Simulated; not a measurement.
# Sr2Al: a trial structure relaxed, part 2 of 2

The task: take a trial cell of Sr2Al to zero force and stress.

DFT PBE, scalar-relativistic, plane waves, PAW. Earlier steps stand in the parts before.

### 4 Full relaxation

The end of the coarse run is made exact in the group found at a tolerance of 0.06 Å and reduced to its primitive cell.

input.yaml

```yaml
crystal:
  lattice:
    - [2.0233573587, 1.1681859157, 8.5860323154]
    - [-2.0233573587, 1.1681859157, 8.5860323154]
    - [0.0, -2.3363718314, 8.5860323154]
  atoms:
    - { symbol: Sr, position: [0.7623574221, 0.7623574221, 0.7623574221] }
    - { symbol: Sr, position: [0.2376425779, 0.2376425779, 0.2376425779] }
    - { symbol: Al, position: [0.0, 0.0, 0.0] }
basis:
  ecutwfc: 420
kpoints:
  mp_grid: { grid: [12, 12, 12] }
hamiltonian:
  xc: pbe
scf:
  occupations: { method: gaussian, width: 0.1 }
output:
  forces: true
  stress: true
  eigenvalues: true
relax:
  adjacent_minimum: "off"
  f_tol: 0.01
  max_steps: 80
  cell: { stress_tol: 0.05 }
```

On the command line:

```console
$ dft run input.yaml --threads 1 --pin off --max-ram 2560MiB --backend cpu --events-out ev --progress --plain --runs-dir out
```

The log of the run:

```text
Warning: RAYON_NUM_THREADS=1 ignored (pool sized by the plan → 1); use --threads N
basis.fft_grid_basis auto: the FFT boxes are laid along the combinations [[1, 0, -1], [0, 1, -1], [0, 0, 1]] of the cell's own vectors, 4.047, 4.047 and 8.898 Å long. The dense box has 30×30×60 points. Along the cell's own vectors, as sized, it would have 60×60×60, 4.00 times as many. Of the 12 symmetry operations that the crystal satisfies within crystal.symmetry.tolerance (time reversal apart; of a slab, those that keep its plane) the dense box along the cell's own vectors carries 12, and the one as laid loses 8 of those. basis.fft_grid_basis: typed keeps the cell's own vectors: state it where this run's energies or levels are differenced outside the engine with another run's, or held beside a run that keeps those vectors.
Engine: dft, aarch64-unknown-linux-gnu
Pseudopotentials: kind: paw
Pseudopotential: Sr, paw, valence charge 10, recommended cutoff 420 eV (normal), Sr.paw
Pseudopotential: Al, paw, valence charge 3, recommended cutoff 420 eV (normal), Al.paw
Functional definition: PBE
  parameter kappa = 0.804
  parameter beta = 0.06672455060314922
  exchange = pbe_x(kappa = kappa, mu = beta*pi^2/3)
  correlation = pbe_c(beta = beta)
Crystal: 3 atoms, lattice volume = 121.767 Å³
Basis set: ecut = 420 eV, 2363 PW (Γ), FFT grids on a1−a3, a2−a3, a3, exchange–correlation on 60×60×120 points (8 copies of the dense FFT grid, shifted against one another)
Bands: 16, of which v1, the nominal top of the filled ones, is band 12 counted from 1 (11 counted from 0)
Symmetry: 12 space group operations
Space group: R-3m (ITA 166), of the structure as read, at distance tolerance 5.0e-5 Å
k-points: 189 of 1728
Non-local potential: Sr, projectors of the file, l = 0: 3, l = 1: 2, l = 2: 2
Non-local potential: Al, projectors of the file, l = 0: 2, l = 1: 2, l = 2: 1
PAW form: soft (Blöchl's): semilocal exchange-correlation on the pseudo side does not see the compensation charge
PAW one-centre angular grid: Sr, 110 points (default); XC on 64 Gauss nodes
PAW one-centre angular grid: Al, 110 points (default); XC on 64 Gauss nodes
Initial density: superposition of atomic densities (neutral atoms: chi_scale 0, normalization atom), corrected by the library's trained network
Initial wavefunctions: pseudopotential atomic-orbital guess
Functional: x = pbe(κ = 0.804, μ = 0.2195149727645171), c = pbe(β = 0.06672455060314922)
SCF iter   1: F=—  HF=-7625.678775 eV  |F-HF|=—  |Δ(HF+E_count)|=         —  Δρ=1.74e-3  dr2=3.52e-2  ethr=1.77e-3  ⟨swp⟩=9.2  Hψ=21431  notcnv=0
preconditioner: auto → Kerker (q_TF=auto, 2.067 Å⁻¹)  [metal: Δε(μ)=0.008 eV  Ē_g=3.358 eV  σ=0.100 eV  W_gap=0.04  n_scr=22 (ndim 8)  ℏωp=8.9 eV  f_vac=0.000  D(μ)=2.09/eV (n_scr^D=4)]
SCF iter   2: F=—  HF=-7625.677344 eV  |F-HF|=—  |Δ(HF+E_count)|=   1.43e-3  Δρ=1.03e-3  dr2=1.22e-2  ethr=1.53e-4  ⟨swp⟩=1.3  Hψ=4721  notcnv=0  defer=4
SCF iter   3: F=—  HF=-7625.676215 eV  |F-HF|=—  |Δ(HF+E_count)|=   1.13e-3  Δρ=2.10e-4  dr2=2.09e-4  ethr=5.30e-5  ⟨swp⟩=1.6  Hψ=3151  notcnv=0  defer=4
SCF iter   4: F=—  HF=-7625.676229 eV  |F-HF|=—  |Δ(HF+E_count)|=   1.37e-5  Δρ=7.93e-5  dr2=1.01e-5  ethr=9.10e-7  ⟨swp⟩=2.9  Hψ=4999  notcnv=0  defer=4
SCF iter   5: F=—  HF=-7625.676240 eV  |F-HF|=—  |Δ(HF+E_count)|=   1.12e-5  Δρ=2.09e-5  dr2=7.78e-7  ethr=4.41e-8  ⟨swp⟩=2.8  Hψ=4943  notcnv=0  defer=4
SCF iter   6: F=-7625.676240 eV  HF=-7625.676240 eV  |F-HF|=3.28e-9  |Δ(HF+E_count)|=   2.49e-8  Δρ=4.78e-6  dr2=5.15e-8  ethr=4.35e-10  ⟨swp⟩=8.1  Hψ=17485  notcnv=0
SCF 1 converged in 6 iterations: F = -7625.676240 eV  dr2 = 5.15e-8
relax step   1: F+E_penalty+E_count = -7625.67623974 eV  Δ(F+E_penalty+E_count) = +0.000e0 eV  max|allowed force component| = 1.670e-1 eV/Å  Δτ_max = 0.0000 Å  P = -0.036 GPa  Ω = 121.767 Å³  (6 SCF iters, dr2 threshold 1.00e-7 eV, accepted)
Crystal: 3 atoms, lattice volume = 123.471 Å³
Basis set: ecut = 420 eV, 2411 PW (Γ), FFT grids on a1−a3, a2−a3, a3, exchange–correlation on 60×60×120 points (8 copies of the dense FFT grid, shifted against one another)
Initial density: handed on by an earlier stage of this run
Initial wavefunctions: those handed on with the density
iter 1 solved again at ethr=4.58e-4 eV; its pass at ethr=3.10e-3 eV (dr2=1.05e-1 eV) is discarded
SCF iter   1: F=—  HF=-7625.703059 eV  |F-HF|=—  |Δ(HF+E_count)|=         —  Δρ=2.72e-3  dr2=9.72e-2  ethr=4.58e-4  ⟨swp⟩=1.0  Hψ=23732  notcnv=0
preconditioner: auto → Kerker (q_TF=auto, 2.062 Å⁻¹)  [metal: Δε(μ)=0.003 eV  Ē_g=3.386 eV  σ=0.100 eV  W_gap=0.02  n_scr=22 (ndim 8)  ℏωp=8.8 eV  f_vac=0.000  D(μ)=2.48/eV (n_scr^D=16)]
SCF iter   2: F=—  HF=-7625.694593 eV  |F-HF|=—  |Δ(HF+E_count)|=   8.47e-3  Δρ=1.52e-3  dr2=3.32e-2  ethr=4.22e-4  ⟨swp⟩=1.0  Hψ=3024  notcnv=0
SCF iter   3: F=—  HF=-7625.689986 eV  |F-HF|=—  |Δ(HF+E_count)|=   4.61e-3  Δρ=2.15e-4  dr2=5.18e-4  ethr=1.44e-4  ⟨swp⟩=1.3  Hψ=3075  notcnv=0
SCF iter   4: F=—  HF=-7625.689910 eV  |F-HF|=—  |Δ(HF+E_count)|=   7.52e-5  Δρ=7.27e-5  dr2=1.10e-5  ethr=2.25e-6  ⟨swp⟩=2.0  Hψ=3441  notcnv=0
SCF iter   5: F=—  HF=-7625.689927 eV  |F-HF|=—  |Δ(HF+E_count)|=   1.66e-5  Δρ=1.42e-5  dr2=3.42e-7  ethr=4.76e-8  ⟨swp⟩=2.5  Hψ=4384  notcnv=0
SCF iter   6: F=-7625.689927 eV  HF=-7625.689927 eV  |F-HF|=2.17e-8  |Δ(HF+E_count)|=   6.23e-9  Δρ=4.21e-6  dr2=4.90e-8  ethr=1.30e-9  ⟨swp⟩=7.8  Hψ=16809  notcnv=0
SCF 2 converged in 6 iterations: F = -7625.689927 eV  dr2 = 4.90e-8
relax step   2: F+E_penalty+E_count = -7625.68992692 eV  Δ(F+E_penalty+E_count) = -1.369e-2 eV  max|allowed force component| = 2.642e-3 eV/Å  Δτ_max = 0.0670 Å  P = +0.034 GPa  Ω = 123.471 Å³  energy of the carried Pulay correction = -9.808e-5 eV  (6 SCF iters, dr2 threshold 3.00e-7 eV, accepted)
Crystal: 3 atoms, lattice volume = 123.388 Å³
iter 1 solved again at ethr=9.93e-6 eV; its pass at ethr=3.10e-3 eV (dr2=2.28e-3 eV) is discarded
SCF iter   1: F=—  HF=-7625.693982 eV  |F-HF|=—  |Δ(HF+E_count)|=         —  Δρ=4.25e-4  dr2=2.26e-3  ethr=9.93e-6  ⟨swp⟩=2.5  Hψ=24293  notcnv=0
preconditioner: auto → Kerker (q_TF=auto, 2.062 Å⁻¹)  [metal: Δε(μ)=0.004 eV  Ē_g=3.344 eV  σ=0.100 eV  W_gap=0.02  n_scr=22 (ndim 8)  ℏωp=8.8 eV  f_vac=0.000  D(μ)=2.44/eV (n_scr^D=16)]
SCF iter   2: F=—  HF=-7625.693802 eV  |F-HF|=—  |Δ(HF+E_count)|=   1.81e-4  Δρ=2.55e-4  dr2=7.92e-4  ethr=9.82e-6  ⟨swp⟩=1.0  Hψ=3024  notcnv=0
SCF iter   3: F=—  HF=-7625.693703 eV  |F-HF|=—  |Δ(HF+E_count)|=   9.84e-5  Δρ=4.56e-5  dr2=1.40e-5  ethr=3.44e-6  ⟨swp⟩=1.2  Hψ=3071  notcnv=0
SCF iter   4: F=—  HF=-7625.693722 eV  |F-HF|=—  |Δ(HF+E_count)|=   1.92e-5  Δρ=1.34e-5  dr2=4.07e-7  ethr=6.11e-8  ⟨swp⟩=2.2  Hψ=3760  notcnv=0
SCF iter   5: F=-7625.693722 eV  HF=-7625.693722 eV  |F-HF|=6.61e-9  |Δ(HF+E_count)|=   2.15e-8  Δρ=2.84e-6  dr2=1.82e-8  ethr=1.30e-9  ⟨swp⟩=7.1  Hψ=16410  notcnv=0
SCF 3 converged in 5 iterations: F = -7625.693722 eV  dr2 = 1.82e-8
relax step   3: F+E_penalty+E_count = -7625.69372249 eV  Δ(F+E_penalty+E_count) = -3.796e-3 eV  max|allowed force component| = 1.670e-2 eV/Å  Δτ_max = 0.0025 Å  P = +0.123 GPa  Ω = 123.388 Å³  energy of the carried Pulay correction = -9.335e-5 eV  (5 SCF iters, dr2 threshold 3.00e-7 eV, accepted)
Crystal: 3 atoms, lattice volume = 123.658 Å³
Basis set: ecut = 420 eV, 2393 PW (Γ), FFT grids on a1−a3, a2−a3, a3, exchange–correlation on 60×60×120 points (8 copies of the dense FFT grid, shifted against one another)
iter 1 solved again at ethr=2.21e-6 eV; its pass at ethr=3.10e-3 eV (dr2=5.08e-4 eV) is discarded
SCF iter   1: F=—  HF=-7625.695072 eV  |F-HF|=—  |Δ(HF+E_count)|=         —  Δρ=2.78e-4  dr2=4.81e-4  ethr=2.21e-6  ⟨swp⟩=2.5  Hψ=24582  notcnv=0
preconditioner: auto → Kerker (q_TF=auto, 2.061 Å⁻¹)  [metal: Δε(μ)=0.005 eV  Ē_g=3.337 eV  σ=0.100 eV  W_gap=0.03  n_scr=22 (ndim 8)  ℏωp=8.8 eV  f_vac=0.000  D(μ)=2.60/eV (n_scr^D=16)]
SCF iter   2: F=—  HF=-7625.695041 eV  |F-HF|=—  |Δ(HF+E_count)|=   3.03e-5  Δρ=1.75e-4  dr2=1.70e-4  ethr=2.09e-6  ⟨swp⟩=1.0  Hψ=3024  notcnv=0
SCF iter   3: F=—  HF=-7625.695026 eV  |F-HF|=—  |Δ(HF+E_count)|=   1.56e-5  Δρ=2.85e-5  dr2=2.68e-6  ethr=7.41e-7  ⟨swp⟩=1.5  Hψ=3182  notcnv=0
SCF iter   4: F=—  HF=-7625.695049 eV  |F-HF|=—  |Δ(HF+E_count)|=   2.30e-5  Δρ=8.43e-6  dr2=1.63e-7  ethr=1.16e-8  ⟨swp⟩=2.1  Hψ=3739  notcnv=0
SCF iter   5: F=-7625.695049 eV  HF=-7625.695049 eV  |F-HF|=8.09e-10  |Δ(HF+E_count)|=   7.49e-9  Δρ=1.56e-6  dr2=5.04e-9  ethr=5.62e-10  ⟨swp⟩=7.0  Hψ=15588  notcnv=0
SCF 4 converged in 5 iterations: F = -7625.695049 eV  dr2 = 5.04e-9
relax step   4: F+E_penalty+E_count = -7625.69504887 eV  Δ(F+E_penalty+E_count) = -1.326e-3 eV  max|allowed force component| = 8.922e-3 eV/Å  Δτ_max = 0.0020 Å  P = +0.119 GPa  Ω = 123.658 Å³  energy of the carried Pulay correction = -1.087e-4 eV  (5 SCF iters, dr2 threshold 1.29e-7 eV, accepted)
Crystal: 3 atoms, lattice volume = 124.641 Å³
Basis set: ecut = 420 eV, 2399 PW (Γ), FFT grids on a1−a3, a2−a3, a3, exchange–correlation on 60×60×120 points (8 copies of the dense FFT grid, shifted against one another)
iter 1 solved again at ethr=1.50e-6 eV; its pass at ethr=3.10e-3 eV (dr2=3.45e-4 eV) is discarded
SCF iter   1: F=—  HF=-7625.695377 eV  |F-HF|=—  |Δ(HF+E_count)|=         —  Δρ=2.13e-4  dr2=2.85e-4  ethr=1.50e-6  ⟨swp⟩=3.0  Hψ=24387  notcnv=0
preconditioner: auto → Kerker (q_TF=auto, 2.059 Å⁻¹)  [metal: Δε(μ)=0.001 eV  Ē_g=3.328 eV  σ=0.100 eV  W_gap=0.00  n_scr=22 (ndim 8)  ℏωp=8.8 eV  f_vac=0.000  D(μ)=2.67/eV (n_scr^D=16)]
SCF iter   2: F=—  HF=-7625.695350 eV  |F-HF|=—  |Δ(HF+E_count)|=   2.69e-5  Δρ=1.30e-4  dr2=9.32e-5  ethr=1.24e-6  ⟨swp⟩=1.0  Hψ=3024  notcnv=0
SCF iter   3: F=—  HF=-7625.695364 eV  |F-HF|=—  |Δ(HF+E_count)|=   1.40e-5  Δρ=2.24e-5  dr2=1.24e-6  ethr=4.05e-7  ⟨swp⟩=1.7  Hψ=3278  notcnv=0
SCF iter   4: F=—  HF=-7625.695364 eV  |F-HF|=—  |Δ(HF+E_count)|=   1.81e-7  Δρ=6.29e-6  dr2=1.40e-7  ethr=5.37e-9  ⟨swp⟩=3.0  Hψ=5199  notcnv=0
SCF iter   5: F=-7625.695364 eV  HF=-7625.695364 eV  |F-HF|=4.20e-10  |Δ(HF+E_count)|=   2.02e-9  Δρ=1.42e-6  dr2=3.16e-9  ethr=1.97e-10  ⟨swp⟩=6.8  Hψ=14786  notcnv=0
SCF 5 converged in 5 iterations: F = -7625.695364 eV  dr2 = 3.16e-9
relax step   5: F+E_penalty+E_count = -7625.69536449 eV  Δ(F+E_penalty+E_count) = -3.156e-4 eV  max|allowed force component| = 3.698e-4 eV/Å  Δτ_max = 0.0023 Å  P = -0.009 GPa  Ω = 124.641 Å³  energy of the carried Pulay correction = -1.646e-4 eV  (5 SCF iters, dr2 threshold 4.52e-8 eV, accepted)
Initial wavefunctions: pseudopotential atomic-orbital guess (no wavefunctions were taken with the density)
iter 1 solved again at ethr=3.96e-7 eV; its pass at ethr=3.10e-3 eV (dr2=9.12e-5 eV) is discarded
SCF iter   1: F=—  HF=-7625.695549 eV  |F-HF|=—  |Δ(HF+E_count)|=         —  Δρ=1.63e-5  dr2=4.94e-8  ethr=3.96e-7  ⟨swp⟩=4.0  Hψ=32147  notcnv=0
eigensolver tolerance schedule: the retry pair's looser diagonalisation over-reported the residual by 1845.63 of it (diagonalisation noise at 0.31 of the residual, at the tolerance the schedule requests for it); recorded, not acted on — ethr = c·dr2/N_el stays at c = 1.0e-1
preconditioner: auto → Kerker (q_TF=auto, 2.059 Å⁻¹)  [metal: Δε(μ)=0.004 eV  Ē_g=3.328 eV  σ=0.100 eV  W_gap=0.02  n_scr=22 (ndim 8)  ℏωp=8.8 eV  f_vac=0.000  D(μ)=2.66/eV (n_scr^D=16)]
SCF iter   2: F=—  HF=-7625.695578 eV  |F-HF|=—  |Δ(HF+E_count)|=   2.86e-5  Δρ=8.65e-6  dr2=1.29e-8  ethr=2.15e-10  ⟨swp⟩=3.0  Hψ=6530  notcnv=0
SCF iter   3: F=—  HF=-7625.695578 eV  |F-HF|=—  |Δ(HF+E_count)|=   1.95e-7  Δρ=9.34e-7  dr2=4.61e-10  ethr=5.62e-11  ⟨swp⟩=2.4  Hψ=5007  notcnv=0
SCF iter   4: F=—  HF=-7625.695578 eV  |F-HF|=—  |Δ(HF+E_count)|=   2.19e-9  Δρ=2.37e-7  dr2=1.12e-10  ethr=2.01e-12  ⟨swp⟩=2.2  Hψ=4126  notcnv=0
SCF iter   5: F=-7625.695578 eV  HF=-7625.695578 eV  |F-HF|=9.09e-13  |Δ(HF+E_count)|=  3.91e-11  Δρ=6.19e-8  dr2=8.95e-12  ethr=1.00e-12  ⟨swp⟩=7.9  Hψ=16713  notcnv=0
SCF 6 converged in 5 iterations: F = -7625.695578 eV  dr2 = 8.95e-12
relax step   6: F+E_penalty+E_count = -7625.69557786 eV  Δ(F+E_penalty+E_count) = -2.134e-4 eV  max|allowed force component| = 3.860e-4 eV/Å  Δτ_max = 0.0000 Å  P = -0.007 GPa  Ω = 124.641 Å³  stress off target by 1.64e-2 GPa  SCF on the basis re-selected at this cell (its energy is not comparable with the rows above)  (5 SCF iters)
basis re-selected at this cell: Δ(F+E_penalty+E_count) = -2.134e-4 eV, ΔP = +0.002 GPa vs the last step (what re-selecting the basis moved, of the pressure what is left beyond the Pulay correction that the steps carried, after the strain that the cell walked since its last selection, with what the two solves' SCF thresholds leave and, on support functions, any second-order correction that the steps lacked; it is no measure of the basis error at this ecutwfc). This SCF's stress stands 1.64e-2 GPa from its target on what of the cell is left free (relax.cell.stress_tol is 5.00e-2 GPa) and its largest allowed force component is 3.86e-4 eV/Å (relax.f_tol is 1.00e-2 eV/Å): within both
SCF converged after 5 iterations
Free energy (F): -7625.695578 eV
Harris-Foulkes:  -7625.695578 eV  (|F-HF|=9.09e-13)
Internal energy: -7625.682285 eV  (E = F + TS)
E sigma→0 (E₀):  -7625.688931 eV
Entropy (-TS):   -0.013293 eV (-4.431 meV/atom)
Fermi energy:    5.135399 eV
--- Per-component energies (eV) ---
  E_band       = -255.172758
  E_kinetic    = 505.155412
  E_local      = -1539.348654  (includes V_loc(G=0)·N_el)
  E_nonlocal   = 415.992250
  E_hartree    = 397.327525
  E_xc         = -381.651113
  E_vxc        = -346.722429  (∫ρ·V_xc dr)
  E_paw        = -5856.603940  (= ΣΔE_a)
  E_vpaw       = -84.904396  (= ΣTr[D̂ρ^β])
  E_aug_tail   = -0.000004  (compensation charges beyond the density's cutoff)
  E_ewald      = -1166.553760
  E_smearing   = -0.013293  (= −TS)
  E_closure    = -0.000000  (closes the sum)
  Σ components = -7625.695578   (vs F -7625.695578, Δ=0.00e0)
--- Forces (eV/Å), atoms counted from 1 ---
  atom   1  Sr     0.00000000     0.00000000    -0.00038598
  atom   2  Sr    -0.00000000    -0.00000000     0.00038598
  atom   3  Al     0.00000000     0.00000000     0.00000000
  max |Σ_I F_I| component: 4.21e-30 eV/Å
--- Stress (GPa, compression-positive) ---
       -0.001626      -0.000000      -0.000000
       -0.000000      -0.001626      -0.000000
       -0.000000      -0.000000      -0.016388
  P = ⅓ Tr σ = -0.0065 GPa (-0.065 kbar)
--- Band table (eV; the first three rows and the last of 189) ---
  k-point 0: bands = ["-30.8397", "-30.8350", "-12.9115", "-12.8148", "-12.7550", "-12.7550", "-12.7467", "-12.7467", "-0.4726", "2.9346", "3.1939", "6.6454", "7.2602", "7.2602", "7.5230", "8.0089"]
  k-point 1: bands = ["-30.8386", "-30.8340", "-12.9075", "-12.8148", "-12.7693", "-12.7620", "-12.7586", "-12.7501", "-0.3952", "3.0035", "3.2969", "6.6159", "7.0281", "7.2720", "7.4492", "7.8036"]
  k-point 2: bands = ["-30.8357", "-30.8315", "-12.8964", "-12.8217", "-12.8041", "-12.8002", "-12.7685", "-12.7592", "-0.1705", "3.2125", "3.5755", "6.1547", "6.8561", "7.2352", "7.2525", "7.3660"]
  k-point 188: bands = ["-30.8394", "-30.8353", "-12.8921", "-12.8349", "-12.7543", "-12.7543", "-12.7474", "-12.7474", "-0.3693", "2.0118", "4.8447", "5.3386", "7.4176", "7.4176", "7.8821", "7.8821"]
--- Relaxed structure (5 steps of the walk, 5 accepted, 1 SCFs on fresh bases) ---
  F+E_penalty+E_count = -7625.69557786 eV   max|allowed force component| = 3.860e-4 eV/Å   (the final SCF, on the basis selected at the relaxed cell)
  cell:  # Å, volume = 124.6407 Å³
    - [2.0646899686256495, 1.1920493091791398, 8.440330741475062]
    - [-2.0646899686256495, 1.1920493091791398, 8.440330741475062]
    - [1.0988109464418617e-18, -2.3840986183582773, 8.440330741475062]
  atoms:
    - { symbol: Sr, position: [0.7596499860748788, 0.7596499860748788, 0.7596499860748788] }
    - { symbol: Sr, position: [0.24035001392512104, 0.24035001392512104, 0.24035001392512098] }
    - { symbol: Al, position: [5.612227097625628e-21, 5.612227097625606e-21, 5.612227097625926e-21] }
```

Wall time 1.9 min (1 thread of Arm Neoverse V1, shared host); peak memory 0.59 GiB.

The steps of the relaxation:

| step | E - E(step 1) (eV/cell) | largest force component (eV/Å) | pressure (GPa) | volume (Å³) |
| --- | --- | --- | --- | --- |
| 1 | 0.0000 | 0.1670 | -0.04 | 121.77 |
| 2 | -0.0137 | 0.0026 | 0.03 | 123.47 |
| 3 | -0.0175 | 0.0167 | 0.12 | 123.39 |
| 4 | -0.0188 | 0.0089 | 0.12 | 123.66 |
| 5 | -0.0191 | 0.0004 | -0.01 | 124.64 |
| 6 | -0.0193 | 0.0004 | -0.01 | 124.64 |

Step 1 is the start. Step 6 repeats the geometry before it on a plane-wave basis chosen anew for that cell, so its energy need not be comparable with the rows above.

Lengths and angles in the start's conventional setting:

|  | before | after | change |
| --- | --- | --- | --- |
| a (Å) | 4.047 | 4.129 | +2.0 % |
| b (Å) | 4.047 | 4.129 | +2.0 % |
| c (Å) | 25.758 | 25.321 | -1.7 % |
| volume (Å³/atom) | 40.59 | 41.55 | +2.4 % |
| shortest distance (Å) | 3.396 | 3.351 | -1.3 % |
| space group (0.01 Å) | R-3m | R-3m | same |

Forces and stress were held to the start's 12 operations: a distortion of lower symmetry was not tested.

### 5 A further run, with the input changed

input.yaml

```yaml
crystal:
  lattice:
    - [2.0646899686, 1.1920493092, 8.4403307415]
    - [-2.0646899686, 1.1920493092, 8.4403307415]
    - [0.0, -2.3840986184, 8.4403307415]
  atoms:
    - { symbol: Sr, position: [0.7596499861, 0.7596499861, 0.7596499861] }
    - { symbol: Sr, position: [0.2403500139, 0.2403500139, 0.2403500139] }
    - { symbol: Al, position: [0.0, 0.0, 0.0] }
basis:
  ecutwfc: "80 eV"
kpoints:
  mp_grid: { grid: [12, 12, 12] }
hamiltonian:
  xc: pbe
scf:
  occupations: { method: gaussian, width: 0.1 }
  max_iter: 100
output:
  forces: true
  eigenvalues: true
  stress: true
```

On the command line:

```console
$ dft run input.yaml --threads 1 --pin off --max-ram 2560MiB --backend cpu --events-out ev --progress --plain --runs-dir out
```

The log of the run, shortened:

```text
Warning: basis.ecutwfc = 80 eV is below the records' recommended 420 eV, and the density's cutoff is lower with it unless basis.ecutrho_ratio is high enough to keep the records' density cutoff: compare with a run at a higher cutoff
Warning: RAYON_NUM_THREADS=1 ignored (pool sized by the plan → 1); use --threads N
[...]
[... 4 set-up lines as earlier in the session ...]
[...]
Crystal: 3 atoms, lattice volume = 124.641 Å³
Basis set: ecut = 80 eV, 187 PW (Γ), FFT grids on a1−a3, a2−a3, a3, exchange–correlation on 30×30×54 points (8 copies of the dense FFT grid, shifted against one another)
Bands: 16, of which v1, the nominal top of the filled ones, is band 12 counted from 1 (11 counted from 0)
[... 2 set-up lines as earlier in the session ...]
k-points: 189 of 1728
[...]
SCF iter   1: F=—  HF=-7580.116405 eV  |F-HF|=—  |Δ(HF+E_count)|=         —  Δρ=1.31e-1  dr2=1.65e1  ethr=1.77e-3  ⟨swp⟩=5.6  Hψ=15989  notcnv=0
[...]
SCF iter   9: F=-7573.920266 eV  HF=-7573.920266 eV  |F-HF|=4.63e-9  |Δ(HF+E_count)|=   5.42e-7  Δρ=3.49e-6  dr2=3.54e-8  ethr=4.35e-10  ⟨swp⟩=4.2  Hψ=11352  notcnv=0
[...]
SCF converged after 9 iterations
Free energy (F): -7573.920266 eV
[...]
E sigma→0 (E₀):  -7573.914295 eV
Entropy (-TS):   -0.011943 eV (-3.981 meV/atom)
Fermi energy:    5.931285 eV
[...]
--- Forces (eV/Å), atoms counted from 1 ---
  atom   1  Sr     0.00000000     0.00000000     0.57998531
  atom   2  Sr     0.00000000     0.00000000    -0.57998531
  atom   3  Al     0.00000000     0.00000000     0.00000000
[...]
--- Stress (GPa, compression-positive) ---
        0.228373       0.000000       0.000000
        0.000000       0.228373      -0.000000
        0.000000      -0.000000       2.612552
  P = ⅓ Tr σ = 1.0231 GPa (10.231 kbar)
--- Band table (eV; the first three rows and the last of 189) ---
  k-point 0: bands = ["-36.7975", "-36.7888", "-13.7599", "-13.4322", "-12.2442", "-12.2442", "-12.2043", "-12.2043", "-0.2476", "3.2500", "3.7909", "7.6138", "8.3919", "8.3919", "8.7073", "9.2885"]
[...]
```

It took 3.1 s on 1 thread of Arm Neoverse V1, shared host; peak memory 0.29 GiB.

### 6 Checking the result

The program finished normally, with warnings (cutoff below recommended). Its log warns: «basis.ecutwfc = 80 eV is below the records' recommended 420 eV ...»

The suspect setting: basis.ecutwfc is 80 eV. The cutoff lies far under what these potentials need. The potentials' recommended cutoff is 420 eV.

The way back: set basis.ecutwfc to 420.

| run | ending | energy change | pressure (GPa) | gap (eV) | force (eV/Å) | cycles | time |
| --- | --- | --- | --- | --- | --- | --- | --- |
| step 4 | converged | 0 | 0.0 | 0.00 | 0.00 | - | 1.9 min |
| altered | converged | +17.26 eV/atom | 1.0 | 0.00 | 0.58 | 9 | 3.1 s |

Changing the cutoff moves the energy by +17.26 eV/atom, and the pressure goes from 0.0 to 1.0 GPa and the largest force goes from 0.00 to 0.58 eV/Å. The lower cutoff gives the higher energy: the smaller basis describes the state less well. The log warns that the cutoff is under what these potentials recommend, so the shift is basis error.

### 7 Summary of results

The summary covers parts 1 to 2. Changes of volume or cell count from the first structure of part 1.

| quantity | value |
| --- | --- |
| symmetry at the end (tolerance 0.05 Å) | space group R-3m (No. 166) |
| conventional cell | a = 4.129 Å, b = 4.129 Å, c = 25.321 Å, α = 90.00°, β = 90.00°, γ = 120.00° |
| volume | 41.55 Å³/atom |
| energy over the elements | +0.09 eV/atom |
| gap on the mesh | none (metal) |

What this shows: The space group R-3m (No. 166) is kept, and the volume per atom grows by 51.8 % from the first guess. With a positive formation energy it can't be a ground state. No finished test with a distortion of lower symmetry is shown, so the end may be a saddle point.
